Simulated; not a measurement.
# InSe: response to strain

InSe is deformed so: zz strain of -2 %. What stress and forces result, by LAPW, PAW and all-electron datasets made for the crystal?

A COD entry behind a cell of this session may itself be a prediction, so a difference from it is no test against experiment.

Method: DFT PBEsol, scalar-relativistic.

## (1) Starting point

Symmetry: R3m, No. 160, trigonal system. The conventional cell has a = 4.000 Å, b = 4.000 Å, c = 24.950 Å, α = 90.00°, β = 90.00°, γ = 120.00°. Around In (site symmetry 3m) lie 3 Se at 2.64 Å and 1 In at 2.80 Å. Se (site symmetry 3m) is surrounded by 3 In at 2.64 Å.

Coordinates:

```cif
data_structure
_symmetry_space_group_name_H-M 'R3m:H'
_symmetry_Int_Tables_number 160
_cell_length_a 4.0000
_cell_length_b 4.0000
_cell_length_c 24.9500
_cell_angle_alpha 90.000
_cell_angle_beta 90.000
_cell_angle_gamma 120.000
_cell_volume 345.72
loop_
_atom_site_label
_atom_site_type_symbol
_atom_site_symmetry_multiplicity
_atom_site_Wyckoff_symbol
_atom_site_fract_x
_atom_site_fract_y
_atom_site_fract_z
_atom_site_occupancy
In1 In 3 a 0.00000 0.00000 0.00000 1
In2 In 3 a 0.66667 0.33333 0.22113 1
Se1 Se 3 a 0.33333 0.66667 0.05117 1
Se2 Se 3 a 0.00000 0.00000 0.17000 1
```

The file gives the conventional cell by its symmetry; the runs use the cell typed in the input.

Atoms are numbered in the order of the input: In1, In2, Se3, Se4.

## (2) After the deformation

Space group R3m before, R3m after.

## (3) Full-potential LAPW

Contents of input.yaml:

```yaml
crystal:
  lattice:
    - [1.9999996503, 1.1547003365, 8.1503366]
    - [-1.9999996503, 1.1547003365, 8.1503366]
    - [0.0, -2.309400673, 8.1503366]
  atoms:
    - { symbol: In, position: [0.0, 0.0, 0.0] }
    - { symbol: In, position: [0.1122, 0.1122, 0.1122] }
    - { symbol: Se, position: [0.6155, 0.6155, 0.6155] }
    - { symbol: Se, position: [0.83, 0.83, 0.83] }
kpoints:
  mp_grid: { grid: [7, 7, 7] }
  band_path:
    path:
      - [0.0, 0.0, 0.0]
      - [-0.5, -0.5, -0.5]
      - [-0.5, -0.1800479028, -0.8199520972]
      - [-0.1800479028, 0.1800479028, -0.5]
      - [0.0, 0.0, -0.5]
      - [0.0, 0.0, 0.0]
      - [0.0, 0.3400239514, -0.3400239514]
      - [-0.3400239514, 0.0, -0.6599760486]
      - [-0.5, 0.0, -0.5]
    npoints: 5
scf:
  occupations: { method: fermi_dirac, width: 0.01 }
hamiltonian:
  xc: pbesol
  pseudopotentials: { kind: all_electron, lapw: { basis_error: 0.001 } }
output:
  forces: true
  stress: true
  eigenvalues: true
```

Command:

```
$ dft run input.yaml --threads 1 --pin off --max-ram 6144MiB --backend cpu --events-out ev --progress --plain --runs-dir out
```

The log of the run, shortened:

```text
LAPW: plane waves up to 8.496 Å⁻¹, error target 1.0e-3 eV per atom; small_component_spin mean_spin; Se in spheres of 1.262 Å, 24 of its electrons in bands, Dirac shells []; In in spheres of 1.364 Å, 21 of its electrons in bands, Dirac shells []
[...]
Pseudopotentials: kind: all_electron
Pseudopotential: In, LAPW, valence charge 21, Koelling and Harmon's equation, gaussian nucleus
Pseudopotential: Se, LAPW, valence charge 24, Koelling and Harmon's equation, gaussian nucleus
Functional definition: PBEsol
[...]
Crystal: 4 atoms, lattice volume = 112.934 Å³
Basis set: ecut = 275.00493054971 eV, 1205 PW (Γ), FFT grids on a1−a3, a2−a3, a3, exchange–correlation at level 2
Bands: 54, of which v1, the nominal top of the filled ones, is band 45 counted from 1 (44 counted from 0)
Symmetry: 6 space group operations
Space group: R3m (ITA 160), of the structure as read, at distance tolerance 4.8e-5 Å
k-points: 44 of 343 (time reversal used)
[...]
SCF iter   1: F=—  HF=-452111.091547 eV  |F-HF|=—  |Δ(HF+E_count)|=         —  Δρ=2.49e-2  dr2=1.39e0  ethr=1.54e-3  ⟨swp⟩=2.0  Hψ=15041  notcnv=0
[...]
the basis was enlarged: its passes take 473.2 KiB over the memory plan, 1 of 1 planned eigensolver slots
[...]
SCF iter  10: F=-452110.652950 eV  HF=-452110.652950 eV  |F-HF|=2.25e-8  |Δ(HF+E_count)|=   1.50e-8  Δρ=3.40e-6  dr2=1.74e-8  ethr=8.44e-11  ⟨swp⟩=3.0  Hψ=7108  notcnv=0
[...]
NSCF: frozen V_eff on 41 k-points
SCF converged after 10 iterations
Free energy (F): -452110.652950 eV
[...]
E sigma→0 (E₀):  -452110.652950 eV
Fermi energy:    9.633337 eV
[...]
--- Forces (eV/Å), atoms counted from 1 ---
  atom   1  In     0.00000000    -0.00000000     0.03434574
  atom   2  In     0.00000000    -0.00000000    -0.03430689
  atom   3  Se     0.00000000     0.00000000    -0.16538532
  atom   4  Se     0.00000000     0.00000000     0.16534297
[...]
--- Stress (GPa, compression-positive) ---
        1.092406       0.000000       0.000000
        0.000000       1.092406      -0.000000
        0.000000      -0.000000       1.818985
  P = ⅓ Tr σ = 1.3346 GPa (13.346 kbar)
--- Band table (eV; the first three rows and the last of 44) ---
[...]
```

It took 1.9 min on 1 thread of Intel Xeon Platinum 8488C (Sapphire Rapids), shared host; peak memory 0.63 GiB.

This run gives: pressure 1.33 GPa; gap 0.23 eV, direct at T; largest force 0.165 eV/Å.

## (4) Frozen-core PAW

Contents of input.yaml:

```yaml
crystal:
  lattice:
    - [1.9999996503, 1.1547003365, 8.1503366]
    - [-1.9999996503, 1.1547003365, 8.1503366]
    - [0.0, -2.309400673, 8.1503366]
  atoms:
    - { symbol: In, position: [0.0, 0.0, 0.0] }
    - { symbol: In, position: [0.1122, 0.1122, 0.1122] }
    - { symbol: Se, position: [0.6155, 0.6155, 0.6155] }
    - { symbol: Se, position: [0.83, 0.83, 0.83] }
kpoints:
  mp_grid: { grid: [7, 7, 7] }
scf:
  occupations: { method: fermi_dirac, width: 0.01 }
hamiltonian:
  xc: pbesol
  pseudopotentials: { kind: paw }
output:
  forces: true
  stress: true
  eigenvalues: true
  efg: { contact_densities: true }
  write_density: true
  write_potential: true
  elf: true
  volumetric_format: npy
```

Command:

```
$ dft run input.yaml --threads 1 --pin off --max-ram 6144MiB --backend cpu --events-out ev --progress --plain --runs-dir out
```

The log of the run:

```text
basis.fft_grid_basis auto: the FFT boxes are laid along the combinations [[1, -1, 0], [0, 1, 0], [0, -1, 1]] of the cell's own vectors, 4.000, 8.471 and 4.000 Å long. The dense box has 27×60×27 points. Along the cell's own vectors, as sized, it would have 60×60×60, 4.94 times as many. Of the 6 symmetry operations that the crystal satisfies within crystal.symmetry.tolerance (time reversal apart; of a slab, those that keep its plane) the dense box along the cell's own vectors carries 6, and the one as laid loses 4 of those. basis.fft_grid_basis: typed keeps the cell's own vectors: state it where this run's energies or levels are differenced outside the engine with another run's, or held beside a run that keeps those vectors. Those combinations have planes normal to reciprocal vector 3, as the cell's own vectors have. Each planar average written beside output.write_density, output.write_potential has a row for each plane of the box: 27. The volumetric files lie along those combinations, not along the cell's own vectors: a cube or XSF file states them, and fields.json those of NumPy files.
In: output.efg is read without spin–orbit coupling, which moves field gradients at and beside such atoms by some per cent and up to a factor of two; PAW files take it under magnetization.noncollinear and magnetization.spin_orbit
Engine: dft
Pseudopotentials: kind: paw
Pseudopotential: In, paw, valence charge 13, recommended cutoff 420 eV (normal)
Pseudopotential: Se, paw, valence charge 16, recommended cutoff 420 eV (normal)
[... 1 set-up line as earlier in the session ...]
  exchange = pbesol_x
  correlation = pbesol_c
Crystal: 4 atoms, lattice volume = 112.934 Å³
Basis set: ecut = 420 eV, 2229 PW (Γ), FFT grids on a1−a2, a2, −a2+a3, exchange–correlation on 54×120×54 points (8 copies of the dense FFT grid, shifted against one another)
Bands: 35, of which v1, the nominal top of the filled ones, is band 29 counted from 1 (28 counted from 0)
[... 2 set-up lines as earlier in the session ...]
k-points: 44 of 343 (time reversal used)
Non-local potential: In, projectors of the file, l = 0: 2, l = 1: 2, l = 2: 2, l = 3: 2
Non-local potential: Se, projectors of the file, l = 0: 2, l = 1: 2, l = 2: 3, l = 3: 1
PAW form: soft (Blöchl's): semilocal exchange-correlation on the pseudo side does not see the compensation charge
PAW frozen core: In, regenerated for the run's functional, and the local potential with it (the file was generated under x = pbe(κ = 0.804, μ = 0.2195149727645171), c = pbe(β = 0.06672455060314922))
PAW frozen core: Se, regenerated for the run's functional, and the local potential with it (the file was generated under x = pbe(κ = 0.804, μ = 0.2195149727645171), c = pbe(β = 0.06672455060314922))
PAW one-centre angular grid: In, 590 points (default); XC on 64 Gauss nodes
PAW one-centre angular grid: Se, 590 points (default); XC on 64 Gauss nodes
Initial density: superposition of atomic densities (neutral atoms: chi_scale 0, normalization atom), corrected by the library's trained network
Initial wavefunctions: pseudopotential atomic-orbital guess
Functional: x = pbesol(κ = 0.804, μ = 0.12345679012345678), c = pbesol(β = 0.046)
SCF iter   1: F=—  HF=-21901.154388 eV  |F-HF|=—  |Δ(HF+E_count)|=         —  Δρ=4.34e-3  dr2=4.55e-2  ethr=1.77e-3  ⟨swp⟩=7.0  Hψ=6753  notcnv=0
preconditioner: auto → Resta (q_TF=auto, 2.442 Å⁻¹)  ε∞=3.4  [insulator: Δε(μ)=0.642 eV  Ē_g=13.956 eV  σ=0.010 eV  W_gap=1.00  n_scr=30 (ndim 8)  ℏωp=21.5 eV  f_vac=0.071  D(μ)=0.00/eV (n_scr^D=0)  ε∞_Penn≈3.4]
SCF iter   2: F=—  HF=-21901.143157 eV  |F-HF|=—  |Δ(HF+E_count)|=   1.12e-2  Δρ=1.54e-3  dr2=2.82e-3  ethr=7.84e-5  ⟨swp⟩=2.9  Hψ=2220  notcnv=0  defer=51
SCF iter   3: F=—  HF=-21901.142766 eV  |F-HF|=—  |Δ(HF+E_count)|=   3.91e-4  Δρ=6.45e-4  dr2=5.67e-4  ethr=4.85e-6  ⟨swp⟩=2.0  Hψ=2538  notcnv=0  defer=51
SCF iter   4: F=—  HF=-21901.142826 eV  |F-HF|=—  |Δ(HF+E_count)|=   5.98e-5  Δρ=2.04e-4  dr2=5.49e-5  ethr=9.78e-7  ⟨swp⟩=2.0  Hψ=2006  notcnv=0  defer=51
SCF iter   5: F=—  HF=-21901.142851 eV  |F-HF|=—  |Δ(HF+E_count)|=   2.51e-5  Δρ=4.47e-5  dr2=3.23e-6  ethr=9.46e-8  ⟨swp⟩=2.0  Hψ=2765  notcnv=0  defer=51
SCF iter   6: F=—  HF=-21901.142852 eV  |F-HF|=—  |Δ(HF+E_count)|=   1.09e-6  Δρ=2.20e-5  dr2=5.87e-7  ethr=5.58e-9  ⟨swp⟩=2.0  Hψ=2765  notcnv=0  defer=51
SCF iter   7: F=-21901.142853 eV  HF=-21901.142853 eV  |F-HF|=3.14e-8  |Δ(HF+E_count)|=   7.97e-7  Δρ=4.60e-6  dr2=2.88e-8  ethr=1.72e-10  ⟨swp⟩=11.6  Hψ=10491  notcnv=0
SCF 1 converged in 7 iterations: F = -21901.142853 eV  dr2 = 2.88e-8
SCF converged after 7 iterations
Free energy (F): -21901.142853 eV
Harris-Foulkes:  -21901.142853 eV  (|F-HF|=3.14e-8)
Internal energy: -21901.142853 eV  (E = F + TS)
E sigma→0 (E₀):  -21901.142853 eV
Fermi energy:    7.849980 eV
--- Per-component energies (eV) ---
  E_band       = -897.435260
  E_kinetic    = 724.454780
  E_local      = -7773.917369  (includes V_loc(G=0)·N_el)
  E_nonlocal   = -448.515698
  E_hartree    = 3583.396622
  E_xc         = -633.638509
  E_vxc        = -395.973232  (∫ρ·V_xc dr)
  E_paw        = -11903.966181  (= ΣΔE_a)
  E_vpaw       = -170.277336  (= ΣTr[D̂ρ^β])
  E_aug_tail   = -0.001145  (compensation charges beyond the density's cutoff)
  E_ewald      = -5451.444059
  E_core_change = 2.488706  (= ΣΔE_core)
  E_smearing   = -0.000000  (= −TS)
  E_closure    = 0.000000  (closes the sum)
  Σ components = -21901.142853   (vs F -21901.142853, Δ=0.00e0)
--- Forces (eV/Å), atoms counted from 1 ---
  atom   1  In     0.00000000     0.00000000     0.03351916
  atom   2  In     0.00000000     0.00000000    -0.03346962
  atom   3  Se     0.00000000    -0.00000000    -0.16433299
  atom   4  Se     0.00000000    -0.00000000     0.16429550
  max |Σ_I F_I| component: 1.21e-5 eV/Å
--- Stress (GPa, compression-positive) ---
        1.079197       0.000000      -0.000000
        0.000000       1.079197       0.000000
       -0.000000       0.000000       1.811262
  P = ⅓ Tr σ = 1.3232 GPa (13.232 kbar)
--- PAW observables at the nuclei: V_zz in 10²¹ V/m², potentials from the cell's mean, atoms counted from 1 ---
  atom   1  In V_zz =   -11.281616   η = 0.0000   by run symmetry: allowed
            electrostatic potential = -7936.223581 V   contact ρ = 1131365.754387 e/Å³
  atom   2  In V_zz =   -11.301365   η = 0.0000   by run symmetry: allowed
            electrostatic potential = -7936.225231 V   contact ρ = 1131365.776938 e/Å³
  atom   3  Se V_zz =    -7.084192   η = 0.0000   by run symmetry: allowed
            electrostatic potential = -4710.158422 V   contact ρ = 262403.549071 e/Å³
  atom   4  Se V_zz =    -7.595303   η = 0.0000   by run symmetry: allowed
            electrostatic potential = -4710.156259 V   contact ρ = 262403.308344 e/Å³
--- Band table (eV; the first three rows and the last of 44) ---
  k-point 0: bands = ["-39.9630", "-39.9630", "-39.9604", "-39.9604", "-39.9316", "-39.9316", "-39.9307", "-39.9307", "-39.9200", "-39.9197", "-7.2344", "-7.0126", "-7.0126", "-6.9112", "-6.9112", "-6.9038", "-6.9038", "-6.7120", "-6.7056", "-6.7056", "-6.1064", "-5.5661", "1.1071", "4.2757", "5.9912", "6.2007", "6.2007", "6.3463", "6.3463", "9.3516", "9.6253", "11.8582", "11.8582", "12.8472", "13.0000"]
  k-point 1: bands = ["-39.9630", "-39.9630", "-39.9604", "-39.9604", "-39.9317", "-39.9316", "-39.9307", "-39.9307", "-39.9199", "-39.9196", "-7.2379", "-7.0962", "-7.0104", "-7.0053", "-6.9106", "-6.8963", "-6.8919", "-6.7482", "-6.7074", "-6.6306", "-5.8642", "-5.3786", "1.2606", "3.8021", "4.9894", "5.8618", "5.9401", "6.1346", "6.5205", "9.7214", "10.3143", "11.1565", "12.0597", "12.2450", "13.2074"]
  k-point 2: bands = ["-39.9630", "-39.9628", "-39.9604", "-39.9602", "-39.9317", "-39.9317", "-39.9308", "-39.9307", "-39.9199", "-39.9196", "-7.2951", "-7.1650", "-7.1484", "-7.0095", "-6.9246", "-6.8628", "-6.8605", "-6.7653", "-6.7111", "-6.5678", "-5.3334", "-4.9502", "1.4508", "2.7818", "3.7164", "5.4769", "5.6037", "5.6823", "6.5293", "9.2596", "9.7453", "11.4575", "11.8899", "12.3145", "14.0555"]
  k-point 43: bands = ["-39.9630", "-39.9630", "-39.9604", "-39.9604", "-39.9317", "-39.9316", "-39.9307", "-39.9307", "-39.9199", "-39.9196", "-7.2359", "-7.0827", "-7.0241", "-7.0107", "-6.9105", "-6.8961", "-6.8919", "-6.7547", "-6.7072", "-6.6307", "-5.7077", "-5.5474", "1.5755", "3.3091", "5.1020", "5.3185", "5.8541", "6.2345", "7.5184", "9.0957", "10.3234", "11.2059", "11.9346", "12.3736", "13.6342"]
```

Wall time 18 s (1 thread of Intel Xeon Platinum 8488C (Sapphire Rapids), shared host); peak memory 0.52 GiB.

In short: pressure 1.32 GPa; gap on the k mesh 0.65 eV (an odd mesh misses the zone boundary); largest force 0.164 eV/Å; Vzz In1 -11.28 (η = 0.00), In2 -11.30 (η = 0.00), Se3 -7.08 (η = 0.00), Se4 -7.60 (η = 0.00) (10²¹ V/m²).

The fields are shown in the conventional cell of this run's space group, carried over from its grid by interpolation.

Density in a lattice plane of the grid's cell (edges 4.00 and 24.45 Å, at 0.000 of the third edge), which holds In and Se.

Values in e/Å³, 12 rows by 6 columns:
```
 0.04  0.04  0.09  0.13  0.09  0.04
37.78  2.18  0.22  0.07  0.22  2.20
 0.04  0.05  0.09  0.14  0.09  0.05
 0.27  0.21  0.18  0.25  0.18  0.21
 1.26  0.48  0.09  0.03  0.09  0.48
 0.02  0.05  0.22  0.39  0.21  0.05
 0.02  0.03  0.09  0.15  0.09  0.03
 0.03  0.05  0.18  0.32  0.18  0.05
 0.01  0.03  0.09  0.15  0.09  0.03
 0.14  0.13  0.21  0.31  0.21  0.13
 2.14  0.61  0.10  0.04  0.10  0.61
13.03  2.61  0.19  0.10  0.19  2.61
```
Columns run along the first of these edges and rows up along the second, over one cell in 6 and 12 even steps from the bottom left corner. Atoms in the plane (fractional): In at (0.00, 0.00), In at (0.00, 0.11), Se at (0.00, 0.62), Se at (0.00, 0.83).

ELF in the same plane.

Values, 12 rows by 6 columns:
```
0.03 0.06 0.36 0.62 0.36 0.06
0.14 0.74 0.58 0.10 0.58 0.74
0.11 0.12 0.25 0.31 0.25 0.12
0.60 0.53 0.24 0.22 0.24 0.53
0.86 0.82 0.36 0.03 0.37 0.82
0.02 0.12 0.59 0.75 0.59 0.12
0.02 0.08 0.25 0.26 0.25 0.08
0.03 0.11 0.23 0.21 0.23 0.11
0.01 0.06 0.36 0.54 0.36 0.06
0.17 0.22 0.59 0.68 0.59 0.22
0.20 0.28 0.24 0.07 0.24 0.28
0.00 0.18 0.23 0.30 0.23 0.18
```
Columns run along the first of these edges and rows up along the second, over one cell in 6 and 12 even steps from the bottom left corner. Atoms in the plane (fractional): In at (0.00, 0.00), In at (0.00, 0.11), Se at (0.00, 0.62), Se at (0.00, 0.83).

Both are smooth fields of the valence electrons: close to the nuclei they are not physical.

The highest ELF values outside the cores: 0.87 beside Se, off the lines to its neighbours, 0.9 Å from Se; 0.80 on the Se–In line, 0.9 Å from Se; 0.58 between the atoms, 1.5 Å from In.

(Part 1 of 2 ends here.)
